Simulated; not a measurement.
# SiC2N4: optical response

This session takes SiC2N4 and sets out to get the dielectric function, estimate band transport and compute the clamped-ion elastic constants.

Program: an electronic-structure code. Level of theory: DFT LDA, scalar-relativistic, plane waves, PAW. These are calculated values, not measurements.

3 further runs of the same task are left out: 3 set aside as unsound or not needed.

### 1 The starting structure

It takes space group Pn-3m (No. 224, cubic). Conventional cell: a = 6.631 Å, b = 6.631 Å, c = 6.631 Å, α = 90.00°, β = 90.00°, γ = 90.00°. Around Si (site symmetry -43m) lie 4 N at 1.67 Å. C (site symmetry -3m) is surrounded by 2 N at 1.20 Å. N (site symmetry 3m) has 1 C at 1.20 Å and 1 Si at 1.67 Å in its first shell of neighbours.

Structure file:

```cif
data_structure
_symmetry_space_group_name_H-M 'P 1'
_symmetry_Int_Tables_number 1
_cell_length_a 6.6305
_cell_length_b 6.6305
_cell_length_c 6.6305
_cell_angle_alpha 90.000
_cell_angle_beta 90.000
_cell_angle_gamma 90.000
_cell_volume 291.50
loop_
_atom_site_label
_atom_site_type_symbol
_atom_site_fract_x
_atom_site_fract_y
_atom_site_fract_z
_atom_site_occupancy
Si1 Si 0.00000 0.00000 0.00000 1
Si2 Si 0.50000 0.50000 0.50000 1
C1 C 0.75000 0.75000 0.75000 1
C2 C 0.75000 0.25000 0.25000 1
C3 C 0.25000 0.25000 0.75000 1
C4 C 0.25000 0.75000 0.25000 1
N1 N 0.85457 0.85457 0.85457 1
N2 N 0.64543 0.35457 0.35457 1
N3 N 0.14543 0.14543 0.85457 1
N4 N 0.35457 0.64543 0.35457 1
N5 N 0.85457 0.14543 0.14543 1
N6 N 0.64543 0.64543 0.64543 1
N7 N 0.14543 0.85457 0.14543 1
N8 N 0.35457 0.35457 0.64543 1
```

This cell was relaxed beforehand with the same method: volume 20.82 Å³/atom, gap on the mesh 4.22 eV.

### 2 Optical spectrum

The input, input.yaml:

```yaml
crystal:
  lattice:
    - [6.6305330479, 0.0, 0.0]
    - [0.0, 6.6305330479, 0.0]
    - [0.0, 0.0, 6.6305330479]
  atoms:
    - { symbol: Si, position: [0.0, 0.0, 0.0] }
    - { symbol: Si, position: [0.5, 0.5, 0.5] }
    - { symbol: C, position: [0.75, 0.75, 0.75] }
    - { symbol: C, position: [0.75, 0.25, 0.25] }
    - { symbol: C, position: [0.25, 0.25, 0.75] }
    - { symbol: C, position: [0.25, 0.75, 0.25] }
    - { symbol: "N", position: [0.8545680737, 0.8545680737, 0.8545680737] }
    - { symbol: "N", position: [0.6454319263, 0.3545680737, 0.3545680737] }
    - { symbol: "N", position: [0.1454319263, 0.1454319263, 0.8545680737] }
    - { symbol: "N", position: [0.3545680737, 0.6454319263, 0.3545680737] }
    - { symbol: "N", position: [0.8545680737, 0.1454319263, 0.1454319263] }
    - { symbol: "N", position: [0.6454319263, 0.6454319263, 0.6454319263] }
    - { symbol: "N", position: [0.1454319263, 0.8545680737, 0.1454319263] }
    - { symbol: "N", position: [0.3545680737, 0.3545680737, 0.6454319263] }
basis:
  ecutwfc: 420
kpoints:
  mp_grid: { grid: [4, 4, 4] }
hamiltonian:
  xc: lda
scf:
  occupations: { method: gaussian, width: 0.01 }
  n_extra_bands: 56
output:
  eigenvalues: true
  optics: { e_range: [0, 14], sigma: 0.1, nscf_kmesh: { grid: [6, 6, 6] } }
checkpoint:
  read: start.run
  write: ck
  compress: false
  write_wavefunctions: false
  write_every: 100000
```

The run is started by

```bash
dft run input.yaml --threads 4 --pin off --max-ram 12288MiB --backend cpu --events-out ev --progress --plain --runs-dir out
```

Output:

```text
Warning: RAYON_NUM_THREADS=4 ignored (pool sized by the plan → 4); use --threads N
scf.n_extra_bands = 56 over 32 filled bands (N_el = 64.0): the run solves 88 bands
Engine: dft, x86_64-unknown-linux-gnu
Pseudopotentials: kind: paw
Pseudopotential: Si, paw, valence charge 4, recommended cutoff 420 eV (normal), Si.paw
Pseudopotential: C, paw, valence charge 4, recommended cutoff 420 eV (normal), C.paw
Pseudopotential: N, paw, valence charge 5, recommended cutoff 420 eV (normal), N.paw
Functional definition: SPW92
  exchange = slater_x
  correlation = pw_c
Crystal: 14 atoms, lattice volume = 291.505 Å³
Basis set: ecut = 420 eV, 5695 PW (Γ)
Bands: 88, of which v1, the nominal top of the filled ones, is band 32 counted from 1 (31 counted from 0)
Symmetry: 48 space group operations
Space group: Pn-3m (ITA 224), of the structure as read, at distance tolerance 6.6e-5 Å
k-points: 10 of 64
Non-local potential: Si, projectors of the file, l = 0: 2, l = 1: 2, l = 2: 2
Non-local potential: C, projectors of the file, l = 0: 2, l = 1: 2, l = 2: 1
Non-local potential: N, projectors of the file, l = 0: 2, l = 1: 2, l = 2: 1
PAW form: soft (Blöchl's): semilocal exchange-correlation on the pseudo side does not see the compensation charge
PAW frozen core: Si, regenerated for the run's functional, and the local potential with it (the file was generated under x = pbe(κ = 0.804, μ = 0.2195149727645171), c = pbe(β = 0.06672455060314922))
PAW frozen core: C, regenerated for the run's functional, and the local potential with it (the file was generated under x = pbe(κ = 0.804, μ = 0.2195149727645171), c = pbe(β = 0.06672455060314922))
PAW frozen core: N, regenerated for the run's functional, and the local potential with it (the file was generated under x = pbe(κ = 0.804, μ = 0.2195149727645171), c = pbe(β = 0.06672455060314922))
PAW one-centre angular grid: Si, 110 points (default); XC on 64 Gauss nodes
PAW one-centre angular grid: C, 110 points (default); XC on 64 Gauss nodes
PAW one-centre angular grid: N, 110 points (default); XC on 64 Gauss nodes
Initial density: read from a saved state, or passed on in memory by an earlier SCF of this step, an earlier step, the calling program or the single point that the run made first
Stability of the state it starts from, as read at its close in the unpolarized treatment: not read negative (Ritz values of 1 − χ₀K, real part plus size of imaginary part, from 0.91 to 3.6, by its mixing steps under the symmetry group of the SCF that read it)
Initial wavefunctions: pseudopotential atomic-orbital guess
Functional: x = slater, c = lda
iter 1 solved again at ethr=2.04e-6 eV; its pass at ethr=3.10e-3 eV (dr2=1.30e-3 eV) is discarded
SCF iter   1: F=—  HF=-5182.251321 eV  |F-HF|=—  |Δ(HF+E_count)|=         —  Δρ=5.61e-6  dr2=4.77e-8  ethr=2.04e-6  ⟨swp⟩=14.6  Hψ=9237  notcnv=0  defer=6
eigensolver tolerance schedule: the retry pair's looser diagonalisation over-reported the residual by 27321.65 of it (diagonalisation noise at an unbounded share of the residual, at the tolerance the schedule requests for it); recorded, not acted on — ethr = c·dr2/N_el stays at c = 1.0e-1
preconditioner: auto → Resta (q_TF=auto, 2.119 Å⁻¹)  ε∞=1.8  [insulator: Δε(μ)=4.216 eV  Ē_g=19.644 eV  σ=0.010 eV  W_gap=1.00  n_scr=56 (ndim 8)  ℏωp=17.4 eV  f_vac=0.391  D(μ)=0.00/eV (n_scr^D=0)  ε∞_Penn≈1.8]
SCF iter   2: F=—  HF=-5182.251250 eV  |F-HF|=—  |Δ(HF+E_count)|=   7.16e-5  Δρ=3.64e-6  dr2=3.83e-8  ethr=7.46e-11  ⟨swp⟩=3.8  Hψ=1729  notcnv=0  defer=6
SCF iter   3: F=—  HF=-5182.251250 eV  |F-HF|=—  |Δ(HF+E_count)|=   8.83e-9  Δρ=2.04e-6  dr2=7.81e-9  ethr=5.98e-11  ⟨swp⟩=2.4  Hψ=664  notcnv=0  defer=6
SCF iter   4: F=—  HF=-5182.251250 eV  |F-HF|=—  |Δ(HF+E_count)|=   1.44e-9  Δρ=1.45e-6  dr2=3.52e-9  ethr=1.22e-11  ⟨swp⟩=1.0  Hψ=476  notcnv=0  defer=6
SCF iter   5: F=—  HF=-5182.251250 eV  |F-HF|=—  |Δ(HF+E_count)|=  6.42e-10  Δρ=9.75e-7  dr2=1.45e-9  ethr=5.50e-12  ⟨swp⟩=1.1  Hψ=497  notcnv=0  defer=6
SCF iter   6: F=—  HF=-5182.251250 eV  |F-HF|=—  |Δ(HF+E_count)|=  1.47e-10  Δρ=7.70e-7  dr2=8.92e-10  ethr=2.27e-12  ⟨swp⟩=1.0  Hψ=476  notcnv=0  defer=6
SCF iter   7: F=—  HF=-5182.251250 eV  |F-HF|=—  |Δ(HF+E_count)|=  7.46e-11  Δρ=6.34e-7  dr2=6.09e-10  ethr=1.39e-12  ⟨swp⟩=1.0  Hψ=476  notcnv=0  defer=6
SCF iter   8: F=—  HF=-5182.251250 eV  |F-HF|=—  |Δ(HF+E_count)|=  1.45e-10  Δρ=2.82e-7  dr2=1.21e-10  ethr=1.00e-12  ⟨swp⟩=1.8  Hψ=633  notcnv=0  defer=6
SCF iter   9: F=—  HF=-5182.251250 eV  |F-HF|=—  |Δ(HF+E_count)|=  3.27e-11  Δρ=1.00e-7  dr2=1.51e-11  ethr=1.00e-12  ⟨swp⟩=1.0  Hψ=476  notcnv=0  defer=6
SCF iter  10: F=-5182.251250 eV  HF=-5182.251250 eV  |F-HF|=0.00e0  |Δ(HF+E_count)|=  4.55e-12  Δρ=8.14e-9  dr2=1.60e-13  ethr=1.00e-12  ⟨swp⟩=11.0  Hψ=3395  notcnv=0
SCF 1 converged in 10 iterations: F = -5182.251250 eV  dr2 = 1.60e-13
NSCF: frozen V_eff on 20 k-points
Optics k sum: 0 of 20 k-points
[...]
SCF converged after 10 iterations
Free energy (F): -5182.251250 eV
Harris-Foulkes:  -5182.251250 eV  (|F-HF|=0.00e0)
Internal energy: -5182.251250 eV  (E = F + TS)
E sigma→0 (E₀):  -5182.251250 eV
Fermi energy:    1.148939 eV
--- Per-component energies (eV) ---
  E_band       = -562.141716
  E_kinetic    = 1504.867449
  E_local      = -5012.423297  (includes V_loc(G=0)·N_el)
  E_nonlocal   = 550.034198
  E_hartree    = 1761.335234
  E_xc         = -760.411901
  E_vxc        = -919.129143  (∫ρ·V_xc dr)
  E_paw        = -2294.538696  (= ΣΔE_a)
  E_vpaw       = -208.162235  (= ΣTr[D̂ρ^β])
  E_aug_tail   = 0.000843  (compensation charges beyond the density's cutoff)
  E_ewald      = -932.175423
  E_core_change = 1.060344  (= ΣΔE_core)
  E_smearing   = -0.000000  (= −TS)
  E_closure    = -0.000000  (closes the sum)
  Σ components = -5182.251250   (vs F -5182.251250, Δ=0.00e0)
--- Band table (eV; the first three rows and the last of 10) ---
  k-point 0: bands = ["-19.0898", "-18.6646", "-18.6646", "-18.6646", "-17.7164", "-16.9344", "-16.9344", "-16.9344", "-12.6203", "-11.5383", "-9.1436", "-9.1436", "-9.1436", "-8.3494", "-8.3494", "-8.3494", "-5.9247", "-5.9247", "-5.5979", "-5.5979", "-5.5979", "-5.2806", "-5.2806", "-5.2806", "-2.7225", "-2.7225", "-2.7225", "-2.5322", "-2.5322", "-0.9592", "-0.9592", "-0.9592", "3.3438", "3.4216", "3.4216", "3.4216", "4.4343", "4.4343", "6.4860", "6.4860", "6.4860", "6.5472", "6.5472", "6.5472", "7.0267", "7.0267", "7.3888", "8.5254", "8.5254", "8.6873", "9.3139", "9.7430", "9.7430", "9.7430", "9.9184", "9.9184", "9.9184", "10.3150", "10.3150", "10.3150", "11.2665", "11.2665", "11.2665", "11.5130", "11.6940", "11.6940", "11.6940", "12.5651", "12.5651", "12.5651", "15.0169", "15.0169", "15.0169", "15.1348", "15.1348", "15.1348", "15.1510", "15.1510", "15.4698", "15.4798", "15.4798", "15.4798", "16.1300", "16.8264", "16.8264", "16.9860", "16.9860", "17.0342"]
  k-point 1: bands = ["-19.0450", "-18.7561", "-18.6645", "-18.6645", "-17.5792", "-17.0393", "-16.9345", "-16.9345", "-12.4775", "-11.7250", "-9.1555", "-9.1555", "-8.9904", "-8.4398", "-8.3288", "-8.3288", "-5.8868", "-5.8498", "-5.6562", "-5.5920", "-5.5920", "-5.4025", "-5.3359", "-5.3359", "-2.6815", "-2.5448", "-2.5329", "-2.5329", "-2.3016", "-1.2074", "-1.1741", "-1.1741", "3.4174", "3.6887", "3.6887", "3.7322", "4.1970", "4.7563", "5.5741", "5.9767", "5.9767", "6.2329", "6.8463", "6.8463", "7.1476", "7.5495", "7.5589", "8.0875", "8.3861", "8.5131", "8.8360", "8.8360", "9.2891", "10.2413", "10.2413", "10.3793", "10.4820", "10.6802", "11.0019", "11.0019", "11.1147", "11.2496", "11.2496", "11.2757", "11.8379", "11.8379", "12.0485", "12.4638", "12.7950", "12.7950", "14.0331", "14.4376", "14.4376", "14.5898", "15.0326", "15.1371", "15.2964", "15.2964", "15.4191", "15.8323", "15.8323", "15.9547", "16.2649", "16.4244", "16.7302", "16.9116", "16.9928", "16.9928"]
  k-point 2: bands = ["-18.9203", "-18.9203", "-18.6644", "-18.6644", "-17.2966", "-17.2966", "-16.9346", "-16.9346", "-12.1207", "-12.1207", "-9.1670", "-9.1670", "-8.6864", "-8.6864", "-8.3083", "-8.3083", "-5.7820", "-5.7820", "-5.6481", "-5.6481", "-5.5828", "-5.5828", "-5.3924", "-5.3924", "-2.5991", "-2.5991", "-2.2720", "-2.2720", "-1.7631", "-1.7631", "-1.4585", "-1.4585", "3.7447", "3.7447", "4.0379", "4.0379", "4.4965", "4.4965", "5.4975", "5.4975", "5.5254", "5.5254", "7.1097", "7.1097", "7.5113", "7.5113", "7.8560", "7.8560", "8.1351", "8.1351", "8.2308", "8.2308", "9.9145", "9.9145", "10.7649", "10.7649", "10.9368", "10.9368", "11.0058", "11.0058", "11.0871", "11.0871", "11.9204", "11.9204", "12.2562", "12.2562", "12.4114", "12.4114", "12.7398", "12.7398", "12.9383", "12.9383", "14.7560", "14.7560", "14.7595", "14.7595", "15.1795", "15.1795", "15.8386", "15.8386", "15.9943", "15.9943", "16.2126", "16.2126", "16.4426", "16.4426", "16.8082", "16.8082"]
  k-point 9: bands = ["-19.0744", "-18.6696", "-18.6696", "-18.6696", "-17.7205", "-16.9342", "-16.9342", "-16.9342", "-12.6181", "-11.5412", "-9.1404", "-9.1404", "-9.1404", "-8.3661", "-8.3661", "-8.3661", "-5.7573", "-5.7573", "-5.7568", "-5.7568", "-5.7568", "-5.2311", "-5.2311", "-5.2311", "-2.6362", "-2.6362", "-2.6362", "-2.5485", "-2.5485", "-0.9821", "-0.9821", "-0.9821", "3.3049", "3.3049", "3.3049", "4.4482", "4.4482", "5.5883", "5.5883", "5.5883", "6.2520", "6.2520", "6.2520", "6.5682", "6.5682", "6.5682", "6.7553", "7.0384", "8.8317", "8.8317", "8.8317", "9.1140", "9.4264", "10.2611", "10.2611", "10.2611", "10.4612", "10.4612", "10.4612", "11.6120", "11.6120", "11.6120", "12.7529", "12.7529", "13.0594", "13.1565", "13.1565", "13.1565", "13.4344", "13.4344", "13.4344", "13.7886", "13.7886", "13.7886", "13.7959", "13.7959", "14.0734", "14.0734", "15.1048", "15.1048", "15.1048", "15.6969", "15.6969", "15.6969", "16.8155", "16.8155", "17.5344", "18.0939"]
```

Run time: 85 s. Hardware: 4 threads of Intel Xeon at 2.50GHz (Skylake/Cascade Lake), shared host; peak memory 2.2 GiB.

The spectrum is a sum over interband transitions of independent particles, without local fields or excitons. The solved bands cover transitions up to 12.0 eV in what follows. Bands above them add 0.09 to ε₁ at zero energy, put in as a constant. From optics.tsv, light polarised along x (all directions alike):

```csv
E (eV),ε₁,ε₂
0.4,3.02,0.00
0.8,3.04,0.00
1.2,3.09,0.00
1.6,3.15,0.00
2.0,3.24,0.00
2.4,3.38,0.00
2.8,3.56,0.00
3.2,3.84,0.00
3.6,4.29,0.00
4.0,5.17,0.00
4.4,7.78,1.60
4.8,7.59,7.37
5.2,0.28,4.04
5.6,1.19,3.90
6.0,-0.12,4.03
6.4,-0.12,2.95
6.8,-0.06,2.21
7.2,-0.14,1.84
7.6,-0.26,0.93
8.0,0.41,0.63
8.4,0.55,0.53
8.8,1.03,0.47
9.2,1.02,0.53
9.6,1.18,0.58
10.0,1.25,0.61
10.4,1.28,0.62
10.8,1.36,0.71
11.2,1.43,0.69
11.6,1.58,0.63
12.0,1.55,0.96
```

### 3 States by energy, for transport

Edit input.yaml of step 2 so:

```diff
@@ -27,7 +27,6 @@
 scf:
-  occupations: { method: gaussian, width: 0.01 }
-  n_extra_bands: 56
+  occupations: { method: gaussian, width: 0.02 }
 output:
   eigenvalues: true
-  optics: { e_range: [0, 14], sigma: 0.1, nscf_kmesh: { grid: [6, 6, 6] } }
+  states_by_energy: {}
 checkpoint:
```

The run is started by

```bash
dft run input.yaml --threads 4 --pin off --max-ram 12288MiB --backend cpu --events-out ev --progress --plain --runs-dir out
```

Output (excerpt; [...] marks lines left out):

```text
Warning: RAYON_NUM_THREADS=4 ignored (pool sized by the plan → 4); use --threads N
[...]
[... 5 set-up lines as earlier in the session ...]
[...]
Crystal: 14 atoms, lattice volume = 291.505 Å³
Basis set: ecut = 420 eV, 5695 PW (Γ)
Bands: 46, of which v1, the nominal top of the filled ones, is band 32 counted from 1 (31 counted from 0)
[... 2 set-up lines as earlier in the session ...]
k-points: 10 of 64
[...]
Stability of the state it starts from, as read at its close in the unpolarized treatment: not read negative (Ritz values of 1 − χ₀K, real part plus size of imaginary part, from 0.91 to 3.6, by its mixing steps under the symmetry group of the SCF that read it)
[...]
SCF iter   1: F=—  HF=-5182.251324 eV  |F-HF|=—  |Δ(HF+E_count)|=         —  Δρ=4.34e-6  dr2=5.56e-8  ethr=2.63e-6  ⟨swp⟩=5.3  Hψ=3847  notcnv=0
[...]
SCF iter   3: F=-5182.251250 eV  HF=-5182.251250 eV  |F-HF|=8.37e-9  |Δ(HF+E_count)|=   8.52e-9  Δρ=1.73e-6  dr2=1.02e-8  ethr=5.69e-11  ⟨swp⟩=1.0  Hψ=1173  notcnv=0
[...]
NSCF: frozen V_eff on 8 k-points
SCF converged after 3 iterations
Free energy (F): -5182.251250 eV
[...]
E sigma→0 (E₀):  -5182.251250 eV
Fermi energy:    1.148913 eV
[...]
--- Band table (eV; the first three rows and the last of 10) ---
[...]
```

Wall time 6.8 min (4 threads of Intel Xeon at 2.50GHz (Skylake/Cascade Lake), shared host); peak memory 2 GiB.

From states_by_energy.tsv, Boltzmann transport with a constant relaxation time and rigid bands; the chemical potential follows from the electron count.

At 900 K, against doping (cm⁻³); masses are sorted principal values:

| doping | S xx, yy, zz (μV/K) | conductivity masses (m0) |
| --- | --- | --- |
| n 1e18 | -810, -810, -810 | 2.22, 2.22, 2.22 |
| n 1e19 | -612, -612, -612 | 2.22, 2.22, 2.22 |
| n 1e20 | -413, -413, -413 | 2.23, 2.23, 2.23 |
| n 1e21 | -215, -215, -215 | 2.33, 2.33, 2.33 |
| p 1e18 | 802, 802, 802 | 1.34, 1.34, 1.34 |
| p 1e19 | 604, 604, 604 | 1.35, 1.35, 1.35 |
| p 1e20 | 405, 405, 405 | 1.35, 1.35, 1.35 |
| p 1e21 | 206, 206, 206 | 1.40, 1.40, 1.40 |

### 4 Elastic constants, atoms clamped

Edit input.yaml of step 3 so:

```diff
@@ -27,11 +27,9 @@
 scf:
-  occupations: { method: gaussian, width: 0.02 }
+  occupations: { method: fixed }
 output:
+  forces: true
+  stress: true
   eigenvalues: true
-  states_by_energy: {}
-checkpoint:
-  read: start.run
-  write: ck
-  compress: false
-  write_wavefunctions: false
-  write_every: 100000
+elastic:
+  mode: clamped_ion
+  stencil: two_point
```

The run is started by

```bash
dft run input.yaml --threads 4 --pin off --max-ram 12288MiB --backend cpu --events-out ev --progress --plain --runs-dir out
```

Output (excerpt; [...] marks lines left out):

```text
Warning: RAYON_NUM_THREADS=4 ignored (pool sized by the plan → 4); use --threads N
[...]
[... 5 set-up lines as earlier in the session ...]
[...]
Crystal: 14 atoms, lattice volume = 291.505 Å³
Basis set: ecut = 420 eV, 5695 PW (Γ)
Bands: 46, of which v1, the nominal top of the filled ones, is band 32 counted from 1 (31 counted from 0)
[... 2 set-up lines as earlier in the session ...]
k-points: 10 of 64
[...]
SCF iter   1: F=—  HF=-5182.276658 eV  |F-HF|=—  |Δ(HF+E_count)|=         —  Δρ=7.54e-3  dr2=1.46e-1  ethr=1.77e-3  ⟨swp⟩=5.3  Hψ=2063  notcnv=0  defer=104
[...]
  C* (energy form; C + prestress term) asymmetry max|C*_kj − C*_jk| = 4.263e-14 GPa — a small one proves nothing (zero by symmetry where the batch's group is 432, −43m or m−3m); a large one is finite-difference/SCF noise where every solve meets its electron count
  moduli (Voigt/Reuss/Hill, GPa): K = 122.54/122.54/122.54   G = 73.46/17.85/45.65   E = 121.83   ν = 0.334
  mechanically stable: yes (min eigenvalue of sym C = 15.71 GPa)
  strain η (Voigt 11):  stress-route row diagonal C_11 = 133.01 GPa, energy-path curvature d²(F+E_count+ΔE)/dδ²/Ω₀ = 133.23 GPa
         δ    σ_11 (GPa)             F (eV)   n_scf  n_hpsi   n_pw
    -2.000e-3      -0.2705       -5182.2509688      10   15010   5708
     2.000e-3       0.2616       -5182.2506960       7   13010   5832
  strain η (Voigt 23):  stress-route row diagonal C_44 = 117.20 GPa, energy-path curvature d²(F+E_count+ΔE)/dδ²/Ω₀ = 117.72 GPa
         δ    σ_23 (GPa)             F (eV)   n_scf  n_hpsi   n_pw
    -2.000e-3      -0.2344       -5182.2509234      10   19482   5732
     2.000e-3       0.2344       -5182.2509234       6   13747   5732
```

Run time: 49 s. Hardware: 4 threads of Intel Xeon at 2.50GHz (Skylake/Cascade Lake), shared host; peak memory 0.81 GiB.

Young's modulus by Cartesian direction:

| direction | E (GPa) |
| --- | --- |
| (1, 0, 0) | 23 |
| (0, 1, 0) | 23 |
| (0, 0, 1) | 23 |
| (1, 1, 0) | 73 |
| (1, 0, 1) | 73 |
| (0, 1, 1) | 73 |
| (1, 1, 1) | 267 |

### 5 Outcome

```
                                      quantity              value
                        highest peak of ε₂ (x)      9.6 at 4.9 eV
                    reflectivity at 2.2 eV (x)               0.08
                         ε₁ at zero energy (x)               3.01
                         α passes 10⁴ cm⁻¹ (x)          at 4.3 eV
conductivity masses at 10¹⁸ cm⁻³, 300 K (n, p)      1.61, 1.12 m0
            Seebeck at 10¹⁸ cm⁻³, 300 K (n, p)     -720, 719 μV/K
                   C11, C12, C44 (clamped-ion)  133, 117, 117 GPa
                  B, G, E (Hill) (clamped-ion)   123, 46, 122 GPa
                   Poisson ratio (clamped-ion)               0.33
```

In words: The absorption edge (4.3 eV along x) is to be set beside the least direct gap on the SCF mesh, 4.23 eV. The energies are Kohn-Sham differences, with no quasiparticle shift and no excitons. With a semilocal gap the spectrum usually lies too low in energy, while excitons would move weight downwards. Holes are the lighter carriers (1.12 against 1.61 m0, harmonic means), so at equal τ they conduct better. With the atoms clamped, the diagonal constants are upper bounds for a structure at a true minimum.
